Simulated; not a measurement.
# GeN₂ (triplet): one geometry, many settings at a displaced geometry (v1)

What do other methods and options give for GeN₂ (triplet) at this geometry, and how long do they take?

Computed with an electronic-structure code, Gaussian basis. Level: the settings change from run to run.

37 further runs of the same task are left out: 13 for a known fault of the program, 10 that didn't finish, 14 set aside as unsound or not needed.

## Step 1: What is computed

The geometry is a PBE0/def2-TZVP stationary point (not a proven minimum) with its atoms shifted at random (size 0.040 Å). No spin-orbit coupling is included. The filled d shell of Ge may be among the frozen orbitals whatever the setting's name suggests; the logs give the count.

3 atoms, charge 0, spin multiplicity 3.

Atoms are counted from 1 here; the program's logs count them from 0.

Bond lengths: Ge1–N2 1.973 Å, N2–N3 1.161 Å. Angles: Ge1–N2–N3 175.8°.

As a file:

```
atom    x (Å)    y (Å)    z (Å)
 Ge1  -0.0154  -0.0090   1.7010
  N2  -0.0163  -0.0252  -0.2714
  N3   0.0317   0.0342  -1.4296
```

## Step 2: HF/cc-pVDZ

Input file in.yaml:

```yaml
crystal:
  periodic: [false, false, false]
  atoms:
    - {symbol: Ge, position_ang: [-0.015433, -0.009008, 1.701040]}
    - {symbol: N, position_ang: [-0.016266, -0.025151, -0.271413]}
    - {symbol: N, position_ang: [0.031698, 0.034159, -1.429627]}
basis:
  gaussian: {orbitals: cc-pVDZ}
magnetization: {spin_polarized: false, initial_magnetization: 2}
hamiltonian: {xc: hf}
output: {forces: true, orbitals: {seedname: orbitals}}
```

Started as:

```bash
dft run in.yaml --threads 1 --pin off --events-out ev --progress --plain --max-ram 2393MiB
```

What it wrote:

```text
Functional definition: HF
  name "HF"
  cite "Fock, Z. Phys. 61, 126 (1930) doi:10.1007/BF01340294"
  parent pbe
  exchange = exact_x
  correlation = 0
605 factors; integrals over basis functions are off by at most 7.1e-4 eV
mean field evaluation 1: about -59433.0367 eV, gradient 1.5e1 eV
mean field evaluation 2: about -59433.1174 eV, gradient 1.6e1 eV
mean field evaluation 4: about -59434.9066 eV, gradient 5.3e0 eV
mean field evaluation 8: about -59435.1462 eV, gradient 5.1e-1 eV
mean field evaluation 16: about -59352.3761 eV, gradient 9.0e1 eV
mean field evaluation 32: about -59432.7193 eV, gradient 2.3e0 eV
mean field -59435.15262075 eV, -2184.2015722191 hartree, gradient 2.7e-5 eV, S^2 2.000000; 0 other end points of the search recorded, 0 dependent functions left out
the calculation of the forces begins
reference -59435.15262075 eV, -2184.2015722191 hartree; 24, 22 occupied and 31, 33 virtual orbitals, 605 factors
Total energy: -59435.15262075 eV, -2184.2015722191 hartree
Atom 0 at    -0.015433    -0.009008     1.701040 Å, force    -0.022882    -0.018794     1.805265 eV/Å
Atom 1 at    -0.016266    -0.025151    -0.271413 Å, force     0.508748     0.626967   -12.565370 eV/Å
Atom 2 at     0.031698     0.034159    -1.429627 Å, force    -0.485865    -0.608173    10.760105 eV/Å
Dipole moment:     0.001637     0.000388    -0.255179 e Å
```

Wall time 1.4 s (1 thread of Arm Neoverse V1, shared host).

## Step 3: MRCISD+Q(relaxed)(2,3)/STO-3G

in.yaml, as its differences from that of step 2:

```diff
@@ -7,5 +7,4 @@
 basis:
-  gaussian: {orbitals: cc-pVDZ}
+  gaussian: {orbitals: STO-3G}
 magnetization: {spin_polarized: false, initial_magnetization: 2}
-hamiltonian: {xc: hf}
-output: {forces: true, orbitals: {seedname: orbitals}}
+correlation: {method: fic_mrcisd_q_relaxed, electrons: outside_noble_gas, active_space: {window: {electrons: 2, orbitals: 3}}}
```

Launched as before.

What it wrote:

```text
Functional definition: HF
  name "HF"
  cite "Fock, Z. Phys. 61, 126 (1930) doi:10.1007/BF01340294"
  parent pbe
  exchange = exact_x
  correlation = 0
309 factors; integrals over basis functions are off by at most 3.2e-5 eV
mean field evaluation 1: about -58752.1232 eV, gradient 1.3e1 eV
mean field evaluation 2: about -58752.1607 eV, gradient 1.3e1 eV
mean field evaluation 4: about -58753.1072 eV, gradient 2.7e0 eV
mean field evaluation 8: about -58753.2229 eV, gradient 9.6e-3 eV
mean field evaluation 16: about -58753.1413 eV, gradient 1.0e0 eV
mean field -58753.22235518 eV, -2159.1410971883 hartree, gradient 1.3e-6 eV, S^2 2.000000; 2 other end points of the search recorded, 0 dependent functions left out
reference -58753.22235518 eV, -2159.1410971883 hartree; 24, 22 occupied and 4, 6 virtual orbitals, 309 factors
state -58753.22235518 eV, -2159.1410971883 hartree
contracted CI cycle   1: correlation 0.00000000 eV, 0.0000000000 hartree, residual 1.66e1 eV
contracted CI cycle   2: correlation -4.51236973 eV, -0.1658265289 hartree, residual 3.04e0 eV
contracted CI cycle   3: correlation -4.77019080 eV, -0.1753012786 hartree, residual 1.04e0 eV
contracted CI cycle   4: correlation -4.80184823 eV, -0.1764646675 hartree, residual 4.38e-1 eV
contracted CI cycle   5: correlation -4.80652128 eV, -0.1766363992 hartree, residual 1.48e-1 eV
contracted CI cycle   6: correlation -4.80702397 eV, -0.1766548724 hartree, residual 4.48e-2 eV
contracted CI cycle   7: correlation -4.80708138 eV, -0.1766569825 hartree, residual 1.32e-2 eV
contracted CI cycle   8: correlation -4.80708660 eV, -0.1766571741 hartree, residual 5.21e-3 eV
contracted CI cycle   9: correlation -4.80708740 eV, -0.1766572036 hartree, residual 1.91e-3 eV
contracted CI cycle  10: correlation -4.80708750 eV, -0.1766572072 hartree, residual 6.47e-4 eV
contracted CI cycle  11: correlation -4.80708751 eV, -0.1766572077 hartree, residual 2.78e-4 eV
state -58753.22235518 eV, -2159.1410971883 hartree; corrected -58758.55563896 eV, -2159.3370917524 hartree
WARN: 1 active orbitals are nearly empty or full. The corrections depend on them more than the energy does, and are more stable in an active space without them
Total energy: -58758.55563896 eV, -2159.3370917524 hartree
```

Run time: 0.99 s. Hardware: 1 thread of Arm Neoverse V1, shared host.

From the report: 4 determinants; active occupations 1.00, 1.00, 0.00. The report marks this result as in doubt.

## Step 4: CCSD(T) on ROHF/STO-3G

in.yaml, as its differences from that of step 3:

```diff
@@ -9,2 +9,3 @@
 magnetization: {spin_polarized: false, initial_magnetization: 2}
-correlation: {method: fic_mrcisd_q_relaxed, electrons: outside_noble_gas, active_space: {window: {electrons: 2, orbitals: 3}}}
+correlation: {method: ccsd_t, electrons: outside_noble_gas, diis_vectors: 2}
+output: {forces: true}
```

Launched as before.

What it wrote:

```text
Functional definition: HF
  name "HF"
  cite "Fock, Z. Phys. 61, 126 (1930) doi:10.1007/BF01340294"
  parent pbe
  exchange = exact_x
  correlation = 0
309 factors; integrals over basis functions are off by at most 3.2e-5 eV
mean field evaluation 1: about -58752.1232 eV, gradient 1.3e1 eV
mean field evaluation 2: about -58752.1607 eV, gradient 1.3e1 eV
mean field evaluation 4: about -58753.1072 eV, gradient 2.7e0 eV
mean field evaluation 8: about -58753.2229 eV, gradient 9.6e-3 eV
mean field evaluation 16: about -58753.0833 eV, gradient 2.8e0 eV
mean field evaluation 32: about -58751.6559 eV, gradient 5.2e-1 eV
mean field evaluation 64: about -58750.0721 eV, gradient 1.8e-1 eV
mean field evaluation 96: about -58750.0379 eV, gradient 7.4e-4 eV
mean field -58753.22235518 eV, -2159.1410971883 hartree, gradient 1.3e-6 eV, S^2 2.000000; 6 other end points of the search recorded, 0 dependent functions left out
mean field evaluation 128: about -58750.9543 eV, gradient 1.3e1 eV
mean field evaluation 160: about -58753.7486 eV, gradient 4.0e-1 eV
determinant -58753.22235518 eV, -2159.1410971883 hartree, with singles and doubles -58758.44319536 eV, -2159.3329595261 hartree
determinant -58751.65543411 eV, -2159.0835139011 hartree, with singles and doubles -58755.62095751 eV, -2159.2292441983 hartree
determinant -58751.63737564 eV, -2159.0828502648 hartree, with singles and doubles -58755.59230182 eV, -2159.2281911212 hartree
determinant -58750.07124027 eV, -2159.0252958514 hartree, with singles and doubles -58755.10359328 eV, -2159.2102314135 hartree
determinant -58750.03786141 eV, -2159.0240692008 hartree, with singles and doubles -58755.06572097 eV, -2159.2088396317 hartree
16 core orbitals not correlated, not the lowest: weight in the atoms' cores, before any rotation towards them, 0.927 or more for the frozen orbitals, at most 0.047 for the correlated occupied ones
reference -58753.22235518 eV, -2159.1410971883 hartree; 8, 6 occupied and 4, 6 virtual orbitals, 309 factors
second order -5.16738273 eV of doubles, -0.04019629 eV of singles
cycle   1  -5.22044076 eV  change    4.0e-4 eV  update   1.7e-3
cycle   2  -5.22005734 eV  change    3.8e-4 eV  update   1.2e-3
cycle   3  -5.21981635 eV  change    2.4e-4 eV  update   6.7e-4
cycle   4  -5.21995280 eV  change   -1.4e-4 eV  update   2.1e-4
cycle   5  -5.22027725 eV  change   -3.2e-4 eV  update   1.1e-4
cycle   6  -5.22044808 eV  change   -1.7e-4 eV  update   5.2e-5
cycle   7  -5.22051517 eV  change   -6.7e-5 eV  update   2.6e-5
cycle   8  -5.22056331 eV  change   -4.8e-5 eV  update   1.7e-5
cycle   9  -5.22058119 eV  change   -1.8e-5 eV  update   1.0e-5
cycle  10  -5.22057838 eV  change    2.8e-6 eV  update   6.5e-6
cycle  11  -5.22057269 eV  change    5.7e-6 eV  update   4.5e-6
cycle  12  -5.22056709 eV  change    5.6e-6 eV  update   2.3e-6
cycle  13  -5.22056361 eV  change    3.5e-6 eV  update   1.3e-6
cycle  14  -5.22056104 eV  change    2.6e-6 eV  update   7.6e-7
cycle  15  -5.22056043 eV  change    6.1e-7 eV  update   4.3e-7
perturbative correction -0.13109925 eV, -0.0048178085 hartree
the calculation of the forces begins
Total energy: -58758.57401486 eV, -2159.3377670542 hartree
Atom 0 at    -0.015433    -0.009008     1.701040 Å, force    -0.018295    -0.040582    -1.926049 eV/Å
Atom 1 at    -0.016266    -0.025151    -0.271413 Å, force    -0.237469    -0.270230     8.821037 eV/Å
Atom 2 at     0.031698     0.034159    -1.429627 Å, force     0.255764     0.310813    -6.894988 eV/Å
Dipole moment:    -0.004333    -0.006899    -0.098541 e Å
```

Wall time 1.5 s (1 thread of Arm Neoverse V1, shared host).

From the report: correlation -5.3517 eV; T1 0.018; largest double amplitude 0.11.

## Step 5: BCCD(T) on ROHF/cc-pVDZ

Input file in.yaml:

```yaml
crystal:
  periodic: [false, false, false]
  atoms:
    - {symbol: Ge, position_ang: [-0.015433, -0.009008, 1.701040]}
    - {symbol: N, position_ang: [-0.016266, -0.025151, -0.271413]}
    - {symbol: N, position_ang: [0.031698, 0.034159, -1.429627]}
basis:
  gaussian: {orbitals: cc-pVDZ, fitting: {mean_field: def2-universal-jkfit}, point_charges: [{charge: 0.50, position_ang: [4.644, -0.760, -0.446]}]}
magnetization: {spin_polarized: false, initial_magnetization: 2}
correlation: {method: bccd_t, electrons: outside_noble_gas}
scf: {omitted_lower_state_checks: [cluster_reference]}
```

Same command.

What it wrote:

```text
Functional definition: HF
  name "HF"
  cite "Fock, Z. Phys. 61, 126 (1930) doi:10.1007/BF01340294"
  parent pbe
  exchange = exact_x
  correlation = 0
these checks for a lower state are left out or cut short: cluster_reference
420 factors; integrals over basis functions are off by at most 1.7e-2 eV
mean field evaluation 1: about -59432.9490 eV, gradient 1.6e1 eV
mean field evaluation 2: about -59433.4377 eV, gradient 2.3e1 eV
mean field evaluation 4: about -59435.0519 eV, gradient 3.6e0 eV
mean field evaluation 8: about -59435.1409 eV, gradient 8.7e-5 eV
mean field evaluation 16: about -59435.1399 eV, gradient 2.8e-1 eV
mean field -59435.14092105 eV, -2184.2011422631 hartree, gradient 1.7e-6 eV, S^2 2.000000; 2 other end points of the search recorded, 0 dependent functions left out
16 core orbitals not correlated: weight in the atoms' cores, before any rotation towards them, 0.997 or more for the frozen orbitals, at most 0.002 for the correlated occupied ones
reference -59435.14092105 eV, -2184.2011422631 hartree; 8, 6 occupied and 31, 33 virtual orbitals, 420 factors
second order -10.59755945 eV of doubles, -0.07379430 eV of singles
cycle   1  -10.23903277 eV  change    4.4e-1 eV  update   1.1e-1
cycle   2  -10.74193032 eV  change   -5.0e-1 eV  update   4.1e-2
cycle   3  -10.83526664 eV  change   -9.3e-2 eV  update   2.5e-2
cycle   4  -10.84628688 eV  change   -1.1e-2 eV  update   1.2e-2
cycle   5  -10.85193730 eV  change   -5.7e-3 eV  update   9.4e-3
cycle   6  -10.85070887 eV  change    1.2e-3 eV  update   4.4e-3
cycle   7  -10.84546816 eV  change    5.2e-3 eV  update   2.1e-3
cycle   8  -10.84606990 eV  change   -6.0e-4 eV  update   8.0e-4
cycle   9  -10.84572513 eV  change    3.4e-4 eV  update   2.5e-4
cycle  10  -10.84553351 eV  change    1.9e-4 eV  update   1.2e-4
cycle  11  -10.84558031 eV  change   -4.7e-5 eV  update   6.4e-5
cycle  12  -10.84557235 eV  change    8.0e-6 eV  update   3.5e-5
cycle  13  -10.84556635 eV  change    6.0e-6 eV  update   1.3e-5
perturbative correction -0.52610240 eV, -0.0193339068 hartree
Total energy: -59446.51258980 eV, -2184.6190433817 hartree
Checks for a lower state left out: cluster_reference
```

Wall time 2.4 s (1 thread of Arm Neoverse V1, shared host).

From the report: correlation -11.3717 eV; largest double amplitude 0.07.

(Part 1 of 2 ends here.)
